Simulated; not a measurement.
# C₄H₃F₃O₂: a spread of methods and bases, part 2 of 2

Gaussian basis; the settings change from run to run. Earlier steps stand in the parts before.

**6. SVWN5/x2c-TZVPPall**

Options: charge +1, multiplicity 2, atoms shaken by 0.03 Å.

Contents of in.yaml:

```yaml
crystal:
  periodic: [false, false, false]
  atoms:
    - {symbol: O, position_ang: [-0.273003, -1.531336, -1.684817]}
    - {symbol: C, position_ang: [0.699687, -1.467174, -0.803342]}
    - {symbol: C, position_ang: [1.000462, -0.231293, 0.013495]}
    - {symbol: C, position_ang: [0.139440, 0.830081, -0.254644]}
    - {symbol: O, position_ang: [0.273618, 1.662889, -1.089883]}
    - {symbol: C, position_ang: [-1.175123, 0.992484, 0.703145]}
    - {symbol: F, position_ang: [-2.051851, 1.789312, 0.158028]}
    - {symbol: F, position_ang: [-0.817362, 1.367200, 1.845039]}
    - {symbol: F, position_ang: [-1.774480, -0.255094, 0.814325]}
    - {symbol: H, position_ang: [1.302939, -2.359192, -0.597138]}
    - {symbol: H, position_ang: [0.970201, -0.594786, 1.089687]}
    - {symbol: H, position_ang: [2.012691, -0.001791, -0.288294]}
basis:
  gaussian: {orbitals: x2c-TZVPPall}
total_charge: 1
magnetization: {spin_polarized: true, initial_magnetization: 1}
hamiltonian: {xc: {name: SVWN5}}
output: {forces: true}
```

Launch:

```
> dft run in.yaml --threads 2 --pin off --events-out ev --progress --plain --max-ram 32768MiB --backend cuda --devices 0, --max-vram 18GiB
```

What it wrote:

```text
Functional definition: SVWN5
  name "SVWN5"
  cite "Dirac, Proc. Camb. Phil. Soc. 26, 376 (1930) doi:10.1017/S0305004100016108"
  cite "Slater, Phys. Rev. 81, 385 (1951) doi:10.1103/PhysRev.81.385"
  cite "Vosko, Wilk & Nusair, Can. J. Phys. 58, 1200 (1980) doi:10.1139/p80-159"
  exchange = slater_x
  correlation = vwn5_c
1667 factors; their error is unknown
mean field evaluation 1: about -16315.6980 eV, gradient 6.4e1 eV
mean field evaluation 2: about -16207.0340 eV, gradient 1.4e2 eV
mean field evaluation 4: about -16328.5622 eV, gradient 2.2e1 eV
mean field evaluation 8: about -16330.2215 eV, gradient 8.6e0 eV
mean field evaluation 16: about -16330.6909 eV, gradient 6.4e-2 eV
mean field evaluation 32: about -16330.2409 eV, gradient 5.5e0 eV
mean field -16330.65861652 eV, -600.1406348393 hartree, gradient 8.1e-5 eV, S^2 0.752918; 1 other end points of the search recorded, 0 dependent functions left out
the calculation of the forces begins
reference -16330.65864742 eV, -600.1406359746 hartree; 35, 34 occupied and 286, 287 virtual orbitals, 1667 factors
Total energy: -16330.65864742 eV, -600.1406359746 hartree
Relativity: scalar
Atom 0 at    -0.273003    -1.531336    -1.684817 Å, force     5.133430     0.258256     4.412186 eV/Å
Atom 1 at     0.699687    -1.467174    -0.803342 Å, force    -5.743182     0.620984    -4.176066 eV/Å
Atom 2 at     1.000462    -0.231293     0.013495 Å, force     1.108003    -3.736391     1.018399 eV/Å
Atom 3 at     0.139440     0.830081    -0.254644 Å, force    -2.636312     2.462897    -0.341868 eV/Å
Atom 4 at     0.273618     1.662889    -1.089883 Å, force     0.066778     0.051372    -0.166824 eV/Å
Atom 5 at    -1.175123     0.992484     0.703145 Å, force    -2.355695    -2.170078    -1.894325 eV/Å
Atom 6 at    -2.051851     1.789312     0.158028 Å, force     0.567314     0.075815    -0.071374 eV/Å
Atom 7 at    -0.817362     1.367200     1.845039 Å, force     1.032061     0.918291     2.166142 eV/Å
Atom 8 at    -1.774480    -0.255094     0.814325 Å, force     1.253983     1.167820    -0.393016 eV/Å
Atom 9 at     1.302939    -2.359192    -0.597138 Å, force     0.314588    -0.423663    -0.021511 eV/Å
Atom 10 at     0.970201    -0.594786     1.089687 Å, force     0.193900     0.404569    -0.626488 eV/Å
Atom 11 at     2.012691    -0.001791    -0.288294 Å, force     1.065133     0.370127     0.094744 eV/Å
Dipole moment:     1.258106    -0.687248     0.111494 e Å
```

Wall time 16 s (1 × H100 (card shared with other runs) with 2 threads of AMD EPYC 7R13, shared host); peak host memory 0.88 GiB.

Largest force 7.128 eV/Å, ⟨S²⟩ 0.753.

**7. wB97X-V/def2-mTZVP**

Contents of in.yaml:

```yaml
crystal:
  periodic: [false, false, false]
  atoms:
    - {symbol: O, position_ang: [-0.247270, -1.567687, -1.611867]}
    - {symbol: C, position_ang: [0.623334, -1.530667, -0.794297]}
    - {symbol: C, position_ang: [0.978233, -0.309222, 0.027687]}
    - {symbol: C, position_ang: [0.064349, 0.851753, -0.254317]}
    - {symbol: O, position_ang: [0.263807, 1.676738, -1.092023]}
    - {symbol: C, position_ang: [-1.188926, 0.947178, 0.648425]}
    - {symbol: F, position_ang: [-2.068152, 1.812604, 0.188703]}
    - {symbol: F, position_ang: [-0.799749, 1.338676, 1.872560]}
    - {symbol: F, position_ang: [-1.777500, -0.244462, 0.775982]}
    - {symbol: H, position_ang: [1.258477, -2.414975, -0.581966]}
    - {symbol: H, position_ang: [0.968095, -0.593524, 1.084915]}
    - {symbol: H, position_ang: [2.002305, -0.021510, -0.229802]}
basis:
  gaussian: {orbitals: def2-mTZVP}
hamiltonian: {xc: {name: wB97X-V}}
```

Launch:

```
> dft run in.yaml --threads 2 --pin off --events-out ev --progress --plain --max-ram 32768MiB --backend cpu
```

What it wrote:

```text
Functional definition: wB97X-V
  name "wB97X-V"
  cite "Mardirossian & Head-Gordon, Phys. Chem. Chem. Phys. 16, 9904 (2014) doi:10.1039/C3CP54374A"
  cite "Becke, J. Chem. Phys. 107, 8554 (1997) doi:10.1063/1.475007"
  cite "Vydrov & Van Voorhis, J. Chem. Phys. 133, 244103 (2010) doi:10.1063/1.3521275"
  parameter omega = 0.3/bohr
  parameter cx = 0.167
  parameter cx1 = 0.603
  parameter cx2 = 1.194
  parameter css0 = 0.556
  parameter css1 = -0.257
  parameter cos0 = 1.219
  parameter cos1 = -1.850
  parameter b = 6.0
  parameter c = 0.01
  exchange = spin_sum(e_x_unif_sr(omega)*poly(b97_u_x, 1 - cx, cx1, cx2)) + cx*exact_x_sr(omega) + exact_x_lr(omega)
  correlation = spin_sum(e_c_pw_same_spin*poly(b97_u_same, css0, css1))
      + integral(e_c_pw_opposite_spin*poly(b97_u_opposite, cos0, cos1)) + vv10(b, c)
1601 factors; their error is unknown
407 factors; integrals over basis functions are off by at most 1.3e-5 eV
mean field evaluation 1: about -16433.5381 eV, gradient 7.1e1 eV
mean field evaluation 2: about -16429.7297 eV, gradient 9.1e1 eV
mean field evaluation 4: about -16441.8395 eV, gradient 4.1e0 eV
mean field evaluation 8: about -16441.8848 eV, gradient 1.1e-1 eV
mean field evaluation 16: about -16441.8818 eV, gradient 7.3e-4 eV
mean field -16441.88182930 eV, -604.2280125189 hartree, gradient 4.4e-5 eV, S^2 0.000000; 0 other end points of the search recorded, 0 dependent functions left out
reference -16441.88182765 eV, -604.2280124583 hartree; 35, 35 occupied and 155, 155 virtual orbitals, 1601 factors
Total energy: -16441.88182765 eV, -604.2280124583 hartree
```

It took 11 s on 2 threads of AMD EPYC 7R13, shared host; peak memory 0.65 GiB.

**8. LC-wPBE/6-31++G****

This run has atoms shaken by 0.03 Å, a grid of angular degree 23.

Contents of in.yaml:

```yaml
crystal:
  periodic: [false, false, false]
  atoms:
    - {symbol: O, position_ang: [-0.192833, -1.549531, -1.660978]}
    - {symbol: C, position_ang: [0.617062, -1.553221, -0.743136]}
    - {symbol: C, position_ang: [0.948077, -0.355001, 0.039970]}
    - {symbol: C, position_ang: [0.072763, 0.820903, -0.230004]}
    - {symbol: O, position_ang: [0.226467, 1.664412, -1.084512]}
    - {symbol: C, position_ang: [-1.194229, 0.951033, 0.570904]}
    - {symbol: F, position_ang: [-2.035460, 1.806170, 0.232827]}
    - {symbol: F, position_ang: [-0.833349, 1.335700, 1.854317]}
    - {symbol: F, position_ang: [-1.764947, -0.204893, 0.781168]}
    - {symbol: H, position_ang: [1.260276, -2.396888, -0.563073]}
    - {symbol: H, position_ang: [0.927175, -0.581577, 1.070766]}
    - {symbol: H, position_ang: [2.009827, -0.019953, -0.241349]}
basis:
  gaussian: {orbitals: "6-31++G**", final_grid: {core_spheres: 8, valence_spheres: 7, degree: 23}}
hamiltonian: {xc: {name: LC-wPBE}}
```

Same command.

What it wrote:

```text
Functional definition: LC-wPBE
  name "LC-wPBE"
  cite "Vydrov & Scuseria, J. Chem. Phys. 125, 234109 (2006) doi:10.1063/1.2409292"
  cite "Heyd & Scuseria, J. Chem. Phys. 120, 7274 (2004) doi:10.1063/1.1668634"
  cite "Ernzerhof & Perdew, J. Chem. Phys. 109, 3313 (1998) doi:10.1063/1.476928"
  cite "Perdew, Burke & Ernzerhof, Phys. Rev. Lett. 77, 3865 (1996) doi:10.1103/PhysRevLett.77.3865"
  parent pbe
  parameter omega = 0.4/bohr
  exchange = pbe_x_sr(omega) + exact_x_lr(omega)
  correlation = pbe_c
1712 factors; their error is unknown
618 factors; integrals over basis functions are off by at most 2.2e-5 eV
mean field evaluation 1: about -16422.9488 eV, gradient 6.9e1 eV
mean field evaluation 2: about -16420.2313 eV, gradient 8.5e1 eV
mean field evaluation 4: about -16431.3802 eV, gradient 4.1e0 eV
mean field evaluation 8: about -16431.4166 eV, gradient 1.3e-1 eV
mean field evaluation 16: about -16431.3077 eV, gradient 6.0e-4 eV
mean field -16431.30765635 eV, -603.8394188305 hartree, gradient 3.7e-5 eV, S^2 0.000000; 0 other end points of the search recorded, 0 dependent functions left out
reference -16431.30765636 eV, -603.8394188310 hartree; 35, 35 occupied and 154, 154 virtual orbitals, 1712 factors
Total energy: -16431.30765636 eV, -603.8394188310 hartree
```

Run time: 3.2 s. Hardware: 2 threads of AMD EPYC 7R13, shared host; peak memory 0.44 GiB.

**9. PBE0/cc-pVTZ**

Options: charge -1, multiplicity 2, restricted open-shell orbitals.

Contents of in.yaml:

```yaml
crystal:
  periodic: [false, false, false]
  atoms:
    - {symbol: O, position_ang: [-0.247270, -1.567687, -1.611867]}
    - {symbol: C, position_ang: [0.623334, -1.530667, -0.794297]}
    - {symbol: C, position_ang: [0.978233, -0.309222, 0.027687]}
    - {symbol: C, position_ang: [0.064349, 0.851753, -0.254317]}
    - {symbol: O, position_ang: [0.263807, 1.676738, -1.092023]}
    - {symbol: C, position_ang: [-1.188926, 0.947178, 0.648425]}
    - {symbol: F, position_ang: [-2.068152, 1.812604, 0.188703]}
    - {symbol: F, position_ang: [-0.799749, 1.338676, 1.872560]}
    - {symbol: F, position_ang: [-1.777500, -0.244462, 0.775982]}
    - {symbol: H, position_ang: [1.258477, -2.414975, -0.581966]}
    - {symbol: H, position_ang: [0.968095, -0.593524, 1.084915]}
    - {symbol: H, position_ang: [2.002305, -0.021510, -0.229802]}
basis:
  gaussian: {orbitals: cc-pVTZ}
total_charge: -1
magnetization: {spin_polarized: false, initial_magnetization: 1}
hamiltonian: {xc: {name: PBE0}}
```

Launch:

```
> dft run in.yaml --threads 2 --pin off --events-out ev --progress --plain --max-ram 32768MiB --backend cuda --devices 0, --max-vram 18GiB
```

What it wrote:

```text
Functional definition: PBE0
  name "PBE0"
  cite "Adamo & Barone, J. Chem. Phys. 110, 6158 (1999) doi:10.1063/1.478522"
  cite "Perdew, Burke & Ernzerhof, Phys. Rev. Lett. 77, 3865 (1996) doi:10.1103/PhysRevLett.77.3865"
  parent pbe
  parameter a = 0.25
  parameter kappa = 0.804
  parameter beta = 0.06672455060314922
  exchange = (1 - a)*pbe_x(kappa = kappa, mu = beta*pi^2/3) + a*exact_x
  correlation = pbe_c(beta = beta)
1644 factors; their error is unknown
mean field evaluation 1: about -16420.7690 eV, gradient 6.4e1 eV
mean field evaluation 2: about -16370.9793 eV, gradient 1.4e2 eV
mean field evaluation 4: about -16427.8978 eV, gradient 2.6e1 eV
mean field evaluation 8: about -16429.6218 eV, gradient 4.1e0 eV
mean field evaluation 16: about -16429.6744 eV, gradient 7.2e-2 eV
mean field evaluation 32: about -16428.1842 eV, gradient 1.9e1 eV
mean field evaluation 64: about -16412.0460 eV, gradient 2.5e1 eV
mean field -16429.66173775 eV, -603.7789324377 hartree, gradient 3.4e-5 eV, S^2 0.750000; 4 other end points of the search recorded, 0 dependent functions left out
reference -16429.66176094 eV, -603.7789332899 hartree; 36, 35 occupied and 276, 277 virtual orbitals, 1644 factors
Total energy: -16429.66176094 eV, -603.7789332899 hartree
```

Wall time 10 s (1 × H100 (card shared with other runs) with 2 threads of AMD EPYC 7R13, shared host); peak host memory 0.94 GiB.

**10. PBE0-DH/ANO-RCC-VTZP**

Options: high accuracy.

in.yaml, as its differences from that of step 9:

```diff
@@ -16,5 +16,4 @@
 basis:
-  gaussian: {orbitals: cc-pVTZ}
-total_charge: -1
-magnetization: {spin_polarized: false, initial_magnetization: 1}
-hamiltonian: {xc: {name: PBE0}}
+  gaussian: {orbitals: ANO-RCC-VTZP}
+hamiltonian: {xc: {name: PBE0-DH}}
+accuracy: high
```

Launched as before.

What it wrote:

```text
Functional definition: PBE0-DH
  name "PBE0-DH"
  cite "Brémond & Adamo, J. Chem. Phys. 135, 024106 (2011) doi:10.1063/1.3604569"
  cite "Perdew, Burke & Ernzerhof, Phys. Rev. Lett. 77, 3865 (1996) doi:10.1103/PhysRevLett.77.3865"
  parameter a = 1/2
  parameter c = 1/8
  exchange = (1 - a)*pbe_x + a*exact_x
  correlation = (1 - c)*pbe_c + c*(mp2_os + mp2_ss)
6128 factors; integrals over basis functions are off by at most 3.0e-9 eV
mean field evaluation 1: about -16427.3926 eV, gradient 6.6e1 eV
mean field evaluation 2: about -16428.1256 eV, gradient 6.6e1 eV
mean field evaluation 4: about -16434.9645 eV, gradient 1.2e1 eV
mean field evaluation 8: about -16435.2778 eV, gradient 9.9e-1 eV
mean field evaluation 16: about -16435.2799 eV, gradient 3.7e-4 eV
mean field -16435.27987498 eV, -603.9853951726 hartree, gradient 8.4e-8 eV, S^2 0.000000; 0 other end points of the search recorded, 0 dependent functions left out
9 core orbitals not correlated: weight in the atoms' cores, before any rotation towards them, 1.000 or more for the frozen orbitals, at most 0.000 for the correlated occupied ones
reference -16435.27987881 eV, -603.9853953134 hartree; 26, 26 occupied and 277, 277 virtual orbitals, 6128 factors
second order -60.68157304 eV of doubles, -0.00000000 eV of singles
Total energy: -16442.86507544 eV, -604.2641461481 hartree
Relativity: scalar
```

It took 64 s on 1 × H100 (card shared with other runs) with 2 threads of AMD EPYC 7R13, shared host; peak host memory 3.7 GiB.

**11. The runs in one table**

```csv
level,charge,multiplicity,geometry,functions,energy (eV),time
PBE/def2-TZVPD,0,1,shaken,375,-16429.768,14 s
BHLYP/def2-SVP,0,1,relaxed,141,-16420.642,9.5 s
wB97X-V/cc-pVTZ,0,1,relaxed,312,-16441.779,17 s
B3LYP5/6-31G*,0,1,shaken,141,-16432.503,3.5 s
SVWN5/x2c-TZVPPall,1,2,shaken,321,-16330.659,16 s
wB97X-V/def2-mTZVP,0,1,relaxed,190,-16441.882,11 s
LC-wPBE/6-31++G**,0,1,shaken,189,-16431.308,3.2 s
PBE0/cc-pVTZ,-1,2,relaxed,312,-16429.662,10 s
PBE0-DH/ANO-RCC-VTZP,0,1,relaxed,312,-16442.865,64 s
```

**12. Outcome**

This closing draws on all 2 parts.

| quantity | value |
| --- | --- |
| runs | 9 |
| quickest | LC-wPBE/6-31++G**, 3.2 s |
| slowest | PBE0-DH/ANO-RCC-VTZP, 64 s |
| spread of total energies, same state and geometry | 22.2 eV |

What this shows: PBE0-DH/ANO-RCC-VTZP took 20 times as long as LC-wPBE/6-31++G**. The jobs differ in tasks and options as well as level. Total energies at one charge and spin differ by 22 eV between levels, so only differences within one level mean anything. At the PBE0-D4/def2-TZVP geometry and in the same state, runs without warnings or point charges leave forces up to 0.39 eV/Å (wB97X-V/cc-pVTZ), against 6.7 eV/Å where the atoms were moved.
